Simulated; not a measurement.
# NaCdICl: from a guess to a relaxed structure

The task: take a trial cell of NaCdICl to zero force and stress.

Computed with an electronic-structure code (DFT PBE, scalar-relativistic, plane waves, PAW, unless a step's input says otherwise).

### 1 Starting point

It takes space group P6_3mc (No. 186, hexagonal). Conventional cell: a = 3.985 Å, b = 3.985 Å, c = 10.625 Å, α = 90.00°, β = 90.00°, γ = 120.00°. Na (site symmetry 3m) is surrounded by 2 Cd at 2.55 to 2.77 Å and 3 I at 2.55 Å and 3 Cl at 2.55 Å. Cd (site symmetry 3m) has 2 Na at 2.55 to 2.77 Å and 3 Cl at 2.72 Å and 3 I at 2.84 Å as nearest neighbours. Around I (site symmetry 3m) lie 1 Cl at 2.20 Å and 3 Na at 2.55 Å and 3 Cd at 2.84 Å. Cl (site symmetry 3m) has 1 I at 2.20 Å and 3 Na at 2.55 Å and 3 Cd at 2.72 Å as nearest neighbours.

Structure file:

```xyz
8
Lattice="3.9854 0.0000 0.0000 -1.9927 3.4514 0.0000 0.0000 0.0000 10.6251" Properties=species:S:1:pos:R:3 pbc="T T T"
Na    0.0000    0.0000    4.2125
Na    0.0000    0.0000    9.5251
Cd    0.0000    0.0000    1.6663
Cd    0.0000    0.0000    6.9788
I     0.0000    2.3010    0.0000
I     1.9927    1.1505    5.3125
Cl    1.9927    1.1505    3.1125
Cl    0.0000    2.3010    8.4251
```

The cell is invented: Na between sheets of the CdIBr type, stage 1 (P6_3mc, No. 186). Lengths come from tabulated atomic sizes and are only a guess.

### 2 A first look at the guess

File input.yaml:

```yaml
crystal:
  lattice:
    - [3.98536369, 0.0, 0.0]
    - [-1.99268185, 3.4514262, 0.0]
    - [0.0, 0.0, 10.62507589]
  atoms:
    - { symbol: Na, position: [0.0, 0.0, 0.39647133] }
    - { symbol: Na, position: [0.0, 0.0, 0.89647133] }
    - { symbol: Cd, position: [0.0, 0.0, 0.15682395] }
    - { symbol: Cd, position: [0.0, 0.0, 0.65682395] }
    - { symbol: I, position: [0.33333333, 0.66666667, 0.0] }
    - { symbol: I, position: [0.66666667, 0.33333333, 0.5] }
    - { symbol: Cl, position: [0.66666667, 0.33333333, 0.29294266] }
    - { symbol: Cl, position: [0.33333333, 0.66666667, 0.79294266] }
basis:
  ecutwfc: 420
kpoints:
  mp_grid: { grid: [6, 6, 2] }
hamiltonian:
  xc: pbe
scf:
  occupations: { method: gaussian, width: 0.1 }
  lower_state_search: "off"
output:
  forces: true
  stress: true
  eigenvalues: true
```

The run is started by

```console
$ dft run input.yaml --threads 1 --pin off --max-ram 2560MiB --backend cpu --events-out ev --progress --plain --runs-dir out
```

Output (excerpt; [...] marks lines left out):

```text
Warning: RAYON_NUM_THREADS=1 ignored (pool sized by the plan → 1); use --threads N
[...]
Pseudopotentials: kind: paw
Pseudopotential: Na, paw, valence charge 9, recommended cutoff 420 eV (normal), Na.paw
Pseudopotential: Cd, paw, valence charge 20, recommended cutoff 420 eV (normal), Cd.paw
Pseudopotential: I, paw, valence charge 17, recommended cutoff 420 eV (normal), I.paw
Pseudopotential: Cl, paw, valence charge 7, recommended cutoff 420 eV (normal), Cl.paw
Functional definition: PBE
[...]
Crystal: 8 atoms, lattice volume = 146.150 Å³
Basis set: ecut = 420 eV, 2855 PW (Γ), exchange–correlation on 54×54×144 points (8 copies of the dense FFT grid, shifted against one another)
Bands: 64, of which v1, the nominal top of the filled ones, is band 53 counted from 1 (52 counted from 0)
Symmetry: 12 space group operations
Space group: P63mc (ITA 186), of the structure as read, at distance tolerance 5.3e-5 Å
k-points: 14 of 72
[...]
SCF iter   1: F=—  HF=-36657.570592 eV  |F-HF|=—  |Δ(HF+E_count)|=         —  Δρ=7.26e-3  dr2=1.45e-1  ethr=1.77e-3  ⟨swp⟩=8.8  Hψ=3997  notcnv=0  defer=8
[...]
SCF iter   9: F=-36657.528464 eV  HF=-36657.528464 eV  |F-HF|=2.67e-8  |Δ(HF+E_count)|=   8.61e-8  Δρ=5.72e-6  dr2=6.89e-8  ethr=9.43e-11  ⟨swp⟩=10.1  Hψ=4555  notcnv=0
[...]
SCF converged after 9 iterations
Free energy (F): -36657.528464 eV
[...]
E sigma→0 (E₀):  -36657.514620 eV
Entropy (-TS):   -0.027687 eV (-3.461 meV/atom)
Fermi energy:    14.006188 eV
[...]
--- Forces (eV/Å), atoms counted from 1 ---
  atom   1  Na    -0.00000000    -0.00000000    -1.16919166
  atom   2  Na    -0.00000000     0.00000000    -1.16919166
  atom   3  Cd    -0.00000000    -0.00000000    -0.19122956
  atom   4  Cd    -0.00000000     0.00000000    -0.19122956
  atom   5  I      0.00000000     0.00000000    11.19135403
  atom   6  I      0.00000000    -0.00000000    11.19135403
  atom   7  Cl    -0.00000000     0.00000000    -9.83091842
  atom   8  Cl    -0.00000000     0.00000000    -9.83091842
[...]
--- Stress (GPa, compression-positive) ---
       30.602168       0.000000       0.000000
        0.000000      30.602168      -0.000000
        0.000000      -0.000000      92.674846
  P = ⅓ Tr σ = 51.2931 GPa (512.931 kbar)
--- Band table (eV; the first three rows and the last of 14) ---
[...]
```

It took 9.2 s on 1 thread of Intel Xeon Platinum 8488C (Sapphire Rapids), shared host; peak memory 0.48 GiB.

From the probe: pressure 51.3 GPa, largest force 11.19 eV/Å, gap on this mesh none (metal). A guess like this is first relaxed loosely on the coarse mesh.

### 3 A loose first relaxation

input.yaml, as its differences from that of step 2:

```diff
@@ -27 +27,6 @@
   eigenvalues: true
+relax:
+  adjacent_minimum: "off"
+  f_tol: 0.04
+  max_steps: 70
+  cell: { stress_tol: 0.4 }
```

The run is started by

```console
$ dft run input.yaml --threads 1 --pin off --max-ram 2560MiB --backend cpu --events-out ev --progress --plain --runs-dir out
```

Output:

```text
Warning: RAYON_NUM_THREADS=1 ignored (pool sized by the plan → 1); use --threads N
Engine: dft, x86_64-unknown-linux-gnu
[... 6 set-up lines as earlier in the session ...]
  parameter kappa = 0.804
  parameter beta = 0.06672455060314922
  exchange = pbe_x(kappa = kappa, mu = beta*pi^2/3)
  correlation = pbe_c(beta = beta)
Crystal: 8 atoms, lattice volume = 146.150 Å³
Basis set: ecut = 420 eV, 2855 PW (Γ), exchange–correlation on 54×54×144 points (8 copies of the dense FFT grid, shifted against one another)
Bands: 64, of which v1, the nominal top of the filled ones, is band 53 counted from 1 (52 counted from 0)
[... 2 set-up lines as earlier in the session ...]
k-points: 14 of 72
Non-local potential: Na, projectors of the file, l = 0: 3, l = 1: 2, l = 2: 1
Non-local potential: Cd, projectors of the file, l = 0: 3, l = 1: 2, l = 2: 2, l = 3: 1
Non-local potential: I, projectors of the file, l = 0: 2, l = 1: 2, l = 2: 2, l = 3: 2
Non-local potential: Cl, projectors of the file, l = 0: 2, l = 1: 2, l = 2: 2
PAW form: soft (Blöchl's): semilocal exchange-correlation on the pseudo side does not see the compensation charge
PAW one-centre angular grid: Na, 110 points (default); XC on 64 Gauss nodes
PAW one-centre angular grid: Cd, 590 points (default); XC on 64 Gauss nodes
PAW one-centre angular grid: I, 590 points (default); XC on 64 Gauss nodes
PAW one-centre angular grid: Cl, 110 points (default); XC on 64 Gauss nodes
Initial density: superposition of atomic densities (neutral atoms: chi_scale 0, normalization atom), corrected by the library's trained network
Initial wavefunctions: pseudopotential atomic-orbital guess
Functional: x = pbe(κ = 0.804, μ = 0.2195149727645171), c = pbe(β = 0.06672455060314922)
SCF iter   1: F=—  HF=-36657.570592 eV  |F-HF|=—  |Δ(HF+E_count)|=         —  Δρ=7.26e-3  dr2=1.45e-1  ethr=1.77e-3  ⟨swp⟩=8.8  Hψ=3998  notcnv=0  defer=8
preconditioner: auto → LDOS  [metal: Δε(μ)=0.009 eV  Ē_g=12.499 eV  σ=0.100 eV  W_gap=0.05  n_scr=50 (ndim 8)  ℏωp=22.6 eV  f_vac=0.045  D(μ)=5.01/eV (n_scr^D=38)  β→1.0]
SCF iter   2: F=—  HF=-36657.542115 eV  |F-HF|=—  |Δ(HF+E_count)|=   2.85e-2  Δρ=5.41e-3  dr2=5.21e-2  ethr=1.37e-4  ⟨swp⟩=2.1  Hψ=1604  notcnv=0  defer=50
SCF iter   3: F=—  HF=-36657.530709 eV  |F-HF|=—  |Δ(HF+E_count)|=   1.14e-2  Δρ=2.01e-3  dr2=1.03e-2  ethr=4.91e-5  ⟨swp⟩=2.0  Hψ=1551  notcnv=0  defer=50
SCF iter   4: F=—  HF=-36657.528896 eV  |F-HF|=—  |Δ(HF+E_count)|=   1.81e-3  Δρ=7.88e-4  dr2=2.02e-3  ethr=9.70e-6  ⟨swp⟩=2.0  Hψ=1170  notcnv=0  defer=50
SCF iter   5: F=—  HF=-36657.528467 eV  |F-HF|=—  |Δ(HF+E_count)|=   4.29e-4  Δρ=3.49e-4  dr2=1.71e-4  ethr=1.90e-6  ⟨swp⟩=2.0  Hψ=1172  notcnv=0  defer=50
SCF iter   6: F=—  HF=-36657.528428 eV  |F-HF|=—  |Δ(HF+E_count)|=   3.94e-5  Δρ=1.01e-4  dr2=2.22e-5  ethr=1.62e-7  ⟨swp⟩=2.0  Hψ=1564  notcnv=0  defer=50
SCF iter   7: F=—  HF=-36657.528464 eV  |F-HF|=—  |Δ(HF+E_count)|=   3.64e-5  Δρ=3.85e-5  dr2=3.48e-6  ethr=2.10e-8  ⟨swp⟩=2.0  Hψ=1306  notcnv=0  defer=50
SCF iter   8: F=—  HF=-36657.528464 eV  |F-HF|=—  |Δ(HF+E_count)|=   5.63e-7  Δρ=1.92e-5  dr2=7.20e-7  ethr=3.28e-9  ⟨swp⟩=2.0  Hψ=1458  notcnv=0  defer=50
SCF iter   9: F=-36657.528464 eV  HF=-36657.528464 eV  |F-HF|=2.66e-8  |Δ(HF+E_count)|=   8.66e-8  Δρ=5.71e-6  dr2=6.88e-8  ethr=9.43e-11  ⟨swp⟩=10.5  Hψ=4633  notcnv=0
SCF 1 converged in 9 iterations: F = -36657.528464 eV  dr2 = 6.88e-8
relax step   1: F+E_penalty+E_count = -36657.52846352 eV  Δ(F+E_penalty+E_count) = +0.000e0 eV  max|allowed force component| = 1.119e1 eV/Å  Δτ_max = 0.0000 Å  P = +51.293 GPa  Ω = 146.150 Å³  (9 SCF iters, dr2 threshold 1.00e-7 eV, accepted)
[... from here on, the SCF cycles and remarks between the steps are left out ...]
relax step   2: F+E_penalty+E_count = -36664.81611023 eV  Δ(F+E_penalty+E_count) = -7.288e0 eV  max|allowed force component| = 4.427e0 eV/Å  Δτ_max = 0.1211 Å  P = +31.000 GPa  Ω = 159.452 Å³  energy of the carried Pulay correction = -2.987e-3 eV  (8 SCF iters, dr2 threshold 8.00e-7 eV, accepted)
relax step   3: F+E_penalty+E_count = -36668.07349340 eV  Δ(F+E_penalty+E_count) = -3.257e0 eV  max|allowed force component| = 2.406e0 eV/Å  Δτ_max = 0.0429 Å  P = +19.591 GPa  Ω = 174.532 Å³  energy of the carried Pulay correction = -6.076e-3 eV  (8 SCF iters, dr2 threshold 8.00e-7 eV, accepted)
relax step   4: F+E_penalty+E_count = -36670.12076595 eV  Δ(F+E_penalty+E_count) = -2.047e0 eV  max|allowed force component| = 1.105e0 eV/Å  Δτ_max = 0.0479 Å  P = +11.899 GPa  Ω = 189.990 Å³  energy of the carried Pulay correction = -8.958e-3 eV  (9 SCF iters, dr2 threshold 8.00e-7 eV, accepted)
relax step   5: F+E_penalty+E_count = -36671.28340291 eV  Δ(F+E_penalty+E_count) = -1.163e0 eV  max|allowed force component| = 4.979e-1 eV/Å  Δτ_max = 0.0327 Å  P = +6.233 GPa  Ω = 205.917 Å³  energy of the carried Pulay correction = -1.167e-2 eV  (9 SCF iters, dr2 threshold 8.00e-7 eV, accepted)
relax step   6: F+E_penalty+E_count = -36671.77135831 eV  Δ(F+E_penalty+E_count) = -4.880e-1 eV  max|allowed force component| = 1.922e-1 eV/Å  Δτ_max = 0.0259 Å  P = +1.331 GPa  Ω = 221.741 Å³  energy of the carried Pulay correction = -1.413e-2 eV  (9 SCF iters, dr2 threshold 8.00e-7 eV, accepted)
relax step   7: F+E_penalty+E_count = -36671.80100254 eV  Δ(F+E_penalty+E_count) = -2.964e-2 eV  max|allowed force component| = 9.099e-2 eV/Å  Δτ_max = 0.0161 Å  P = -0.125 GPa  Ω = 226.954 Å³  energy of the carried Pulay correction = -1.490e-2 eV  (8 SCF iters, dr2 threshold 8.00e-7 eV, accepted)
relax step   8: F+E_penalty+E_count = -36671.79881403 eV  Δ(F+E_penalty+E_count) = +2.189e-3 eV  max|allowed force component| = 4.853e-2 eV/Å  Δτ_max = 0.0279 Å  P = +0.311 GPa  Ω = 227.015 Å³  energy of the carried Pulay correction = -1.491e-2 eV  (7 SCF iters, dr2 threshold 5.18e-7 eV, rejected (line search))
relax step   9: F+E_penalty+E_count = -36671.80383509 eV  Δ(F+E_penalty+E_count) = -2.833e-3 eV  max|allowed force component| = 6.967e-3 eV/Å  Δτ_max = 0.0161 Å  P = +0.014 GPa  Ω = 226.859 Å³  energy of the carried Pulay correction = -1.489e-2 eV  (9 SCF iters, accepted)
relax step  10: F+E_penalty+E_count = -36672.27575835 eV  Δ(F+E_penalty+E_count) = -4.719e-1 eV  max|allowed force component| = 5.488e-3 eV/Å  Δτ_max = 0.0000 Å  P = +3.343 GPa  Ω = 226.859 Å³  stress off target by 6.63e0 GPa  SCF on the basis re-selected at this cell (its energy is not comparable with the rows above)  (9 SCF iters)
relax step  11: F+E_penalty+E_count = -36672.45576145 eV  Δ(F+E_penalty+E_count) = -1.800e-1 eV  max|allowed force component| = 2.483e-2 eV/Å  Δτ_max = 0.0057 Å  P = +2.371 GPa  Ω = 233.436 Å³  energy of the carried Pulay correction = -8.446e-4 eV  (8 SCF iters, dr2 threshold 8.00e-7 eV, accepted)
relax step  12: F+E_penalty+E_count = -36672.64304738 eV  Δ(F+E_penalty+E_count) = -1.873e-1 eV  max|allowed force component| = 5.039e-2 eV/Å  Δτ_max = 0.0123 Å  P = +1.330 GPa  Ω = 241.518 Å³  energy of the carried Pulay correction = -1.996e-3 eV  (8 SCF iters, dr2 threshold 8.00e-7 eV, accepted)
relax step  13: F+E_penalty+E_count = -36672.80253350 eV  Δ(F+E_penalty+E_count) = -1.595e-1 eV  max|allowed force component| = 6.559e-2 eV/Å  Δτ_max = 0.0263 Å  P = +0.489 GPa  Ω = 248.422 Å³  energy of the carried Pulay correction = -3.084e-3 eV  (8 SCF iters, dr2 threshold 8.00e-7 eV, accepted)
relax step  14: F+E_penalty+E_count = -36672.91027723 eV  Δ(F+E_penalty+E_count) = -1.077e-1 eV  max|allowed force component| = 7.176e-2 eV/Å  Δτ_max = 0.0525 Å  P = +0.169 GPa  Ω = 249.734 Å³  energy of the carried Pulay correction = -3.305e-3 eV  (10 SCF iters, dr2 threshold 8.00e-7 eV, accepted)
relax step  15: F+E_penalty+E_count = -36672.93545846 eV  Δ(F+E_penalty+E_count) = -2.518e-2 eV  max|allowed force component| = 1.222e-1 eV/Å  Δτ_max = 0.0573 Å  P = -0.185 GPa  Ω = 253.361 Å³  energy of the carried Pulay correction = -3.927e-3 eV  (10 SCF iters, dr2 threshold 8.00e-7 eV, accepted)
relax step  16: F+E_penalty+E_count = -36672.94419776 eV  Δ(F+E_penalty+E_count) = -8.739e-3 eV  max|allowed force component| = 3.734e-2 eV/Å  Δτ_max = 0.0311 Å  P = -0.021 GPa  Ω = 250.541 Å³  energy of the carried Pulay correction = -3.444e-3 eV  (8 SCF iters, dr2 threshold 8.00e-7 eV, accepted)
relax step  17: F+E_penalty+E_count = -36672.96686770 eV  Δ(F+E_penalty+E_count) = -2.267e-2 eV  max|allowed force component| = 3.708e-2 eV/Å  Δτ_max = 0.0000 Å  P = +0.159 GPa  Ω = 250.541 Å³  stress off target by 4.00e-1 GPa  SCF on the basis re-selected at this cell (its energy is not comparable with the rows above)  (8 SCF iters)
basis re-selected at this cell: Δ(F+E_penalty+E_count) = -2.267e-2 eV, ΔP = +0.181 GPa vs the last step (what re-selecting the basis moved, of the pressure what is left beyond the Pulay correction that the steps carried, after the strain that the cell walked since its last selection, with what the two solves' SCF thresholds leave and, on support functions, any second-order correction that the steps lacked; it is no measure of the basis error at this ecutwfc). The dense FFT grid was sized anew with the basis: this SCF ran on 30×30×108 points, the steps before it on 30×30×90, so part of this shift can come from that change (see relax.cell in the input reference). This SCF's stress stands 4.00e-1 GPa from its target on what of the cell is left free (relax.cell.stress_tol is 4.00e-1 GPa) and its largest allowed force component is 3.71e-2 eV/Å (relax.f_tol is 4.00e-2 eV/Å): within both
SCF converged after 8 iterations
Free energy (F): -36672.966868 eV
Harris-Foulkes:  -36672.966868 eV  (|F-HF|=3.68e-9)
Internal energy: -36672.921649 eV  (E = F + TS)
E sigma→0 (E₀):  -36672.944258 eV
Entropy (-TS):   -0.045219 eV (-5.652 meV/atom)
Fermi energy:    5.763518 eV
--- Per-component energies (eV) ---
  E_band       = -2344.319603
  E_kinetic    = 1950.840613
  E_local      = -15790.943942  (includes V_loc(G=0)·N_el)
  E_nonlocal   = 171.672531
  E_hartree    = 7177.798968
  E_xc         = -900.109166
  E_vxc        = -1042.067286  (∫ρ·V_xc dr)
  E_paw        = -19644.868083  (= ΣΔE_a)
  E_vpaw       = -1989.420807  (= ΣTr[D̂ρ^β])
  E_aug_tail   = 0.000116  (compensation charges beyond the density's cutoff)
  E_ewald      = -9637.312687
  E_smearing   = -0.045219  (= −TS)
  E_closure    = -0.000000  (closes the sum)
  Σ components = -36672.966868   (vs F -36672.966868, Δ=0.00e0)
--- Forces (eV/Å), atoms counted from 1 ---
  atom   1  Na    -0.00000000    -0.00000000     0.02588823
  atom   2  Na     0.00000000     0.00000000     0.02588823
  atom   3  Cd     0.00000000     0.00000000    -0.03708824
  atom   4  Cd    -0.00000000    -0.00000000    -0.03708824
  atom   5  I      0.00000000     0.00000000     0.02554374
  atom   6  I     -0.00000000    -0.00000000     0.02554374
  atom   7  Cl    -0.00000000    -0.00000000    -0.01436725
  atom   8  Cl    -0.00000000     0.00000000    -0.01436725
  max |Σ_I F_I| component: 4.70e-5 eV/Å
--- Stress (GPa, compression-positive) ---
        0.039124       0.000000       0.000000
        0.000000       0.039124      -0.000000
        0.000000      -0.000000       0.399637
  P = ⅓ Tr σ = 0.1593 GPa (1.593 kbar)
--- Band table (eV; the first three rows and the last of 14) ---
  k-point 0: bands = ["-96.7528", "-96.7528", "-57.8205", "-57.8205", "-57.8179", "-57.8179", "-57.8179", "-57.8179", "-46.7711", "-46.7711", "-39.7013", "-39.7013", "-39.6914", "-39.6914", "-39.6914", "-39.6914", "-39.6599", "-39.6599", "-39.6599", "-39.6599", "-18.6941", "-18.6941", "-18.6809", "-18.6809", "-18.6809", "-18.6809", "-9.7249", "-9.7212", "-7.5420", "-7.5302", "-2.7008", "-2.7008", "-2.7006", "-2.7006", "-2.6949", "-2.6934", "-2.6315", "-2.6315", "-2.6315", "-2.6315", "0.4642", "1.1557", "1.5314", "2.3699", "2.3699", "2.3795", "2.3795", "2.7927", "3.7981", "3.7981", "3.8130", "3.8130", "4.7914", "5.8368", "7.5791", "8.4735", "9.7022", "10.5426", "10.9139", "10.9139", "11.0872", "11.0872", "11.6677", "11.7069"]
[... 3 lines left out ...]
--- Relaxed structure (15 steps of the walk, 14 accepted, 2 SCFs on fresh bases) ---
  F+E_penalty+E_count = -36672.96686770 eV   max|allowed force component| = 3.708e-2 eV/Å   (the final SCF, on the basis selected at the relaxed cell)
  cell:  # Å, volume = 250.5410 Å³
    - [4.3140219265495015, 3.1248110741017997e-9, 4.022664144913118e-17]
    - [-2.157010965980917, 3.7360525793125485, -2.0113320749799584e-17]
    - [1.07245198022632e-16, -3.360385508390761e-32, 15.544738298598478]
  atoms:
    - { symbol: Na, position: [-1.0567529914769267e-18, 8.83865910851819e-28, 0.37504980299316015] }
    - { symbol: Na, position: [-1.056752991476936e-18, 8.838579592109286e-28, 0.8750498029931594] }
    - { symbol: Cd, position: [-7.118330214267676e-20, 5.9537168425287e-29, 0.15538098741405618] }
    - { symbol: Cd, position: [-7.118330214267907e-20, 5.953742417982314e-29, 0.6553809874140561] }
    - { symbol: I, position: [0.3333333333333334, 0.6666666666666666, 0.027279963501024348] }
    - { symbol: I, position: [0.6666666666666667, 0.33333333333333337, 0.5272799635010244] }
    - { symbol: Cl, position: [0.6666666666666667, 0.33333333333333337, 0.2885271860917594] }
    - { symbol: Cl, position: [0.3333333333333334, 0.6666666666666666, 0.7885271860917596] }
```

Wall time 4 min (1 thread of Intel Xeon Platinum 8488C (Sapphire Rapids), shared host); peak memory 0.63 GiB.

Step by step:

| step | E - E(step 1) (eV/cell) | largest force component (eV/Å) | pressure (GPa) | volume (Å³) |
| --- | --- | --- | --- | --- |
| 1 | 0.0000 | 11.1914 | 51.29 | 146.15 |
| 2 | -7.2876 | 4.4270 | 31.00 | 159.45 |
| 3 | -10.5450 | 2.4064 | 19.59 | 174.53 |
| 4 | -12.5923 | 1.1055 | 11.90 | 189.99 |
| 5 | -13.7549 | 0.4979 | 6.23 | 205.92 |
| 6 | -14.2429 | 0.1922 | 1.33 | 221.74 |
| 7 | -14.2725 | 0.0910 | -0.13 | 226.95 |
| 8 | -14.2703 | 0.0485 | 0.31 | 227.02 |
| 9 | -14.2754 | 0.0070 | 0.01 | 226.86 |
| 10 | -14.7473 | 0.0055 | 3.34 | 226.86 |
| 11 | -14.9273 | 0.0248 | 2.37 | 233.44 |
| 12 | -15.1146 | 0.0504 | 1.33 | 241.52 |
| 13 | -15.2741 | 0.0656 | 0.49 | 248.42 |
| 14 | -15.3818 | 0.0718 | 0.17 | 249.73 |
| 15 | -15.4070 | 0.1222 | -0.18 | 253.36 |
| 16 | -15.4157 | 0.0373 | -0.02 | 250.54 |
| 17 | -15.4384 | 0.0371 | 0.16 | 250.54 |

Step 1 is the start. Steps 10, 17 each repeat the geometry before them on a plane-wave basis chosen anew, so the energy can jump there without any move. Step 8 was tried and not accepted.

|  | before | after | change |
| --- | --- | --- | --- |
| a (Å) | 3.985 | 4.314 | +8.2 % |
| b (Å) | 3.985 | 4.314 | +8.2 % |
| c (Å) | 10.625 | 15.545 | +46.3 % |
| volume (Å³/atom) | 18.27 | 31.32 | +71.4 % |
| shortest distance (Å) | 2.200 | 2.831 | +28.7 % |
| space group (0.01 Å) | P6_3mc | P6_3mc | same |

The run keeps the 12 symmetry operations of the start, so it could not have lowered the symmetry.

(Part 1 of 2 ends here.)
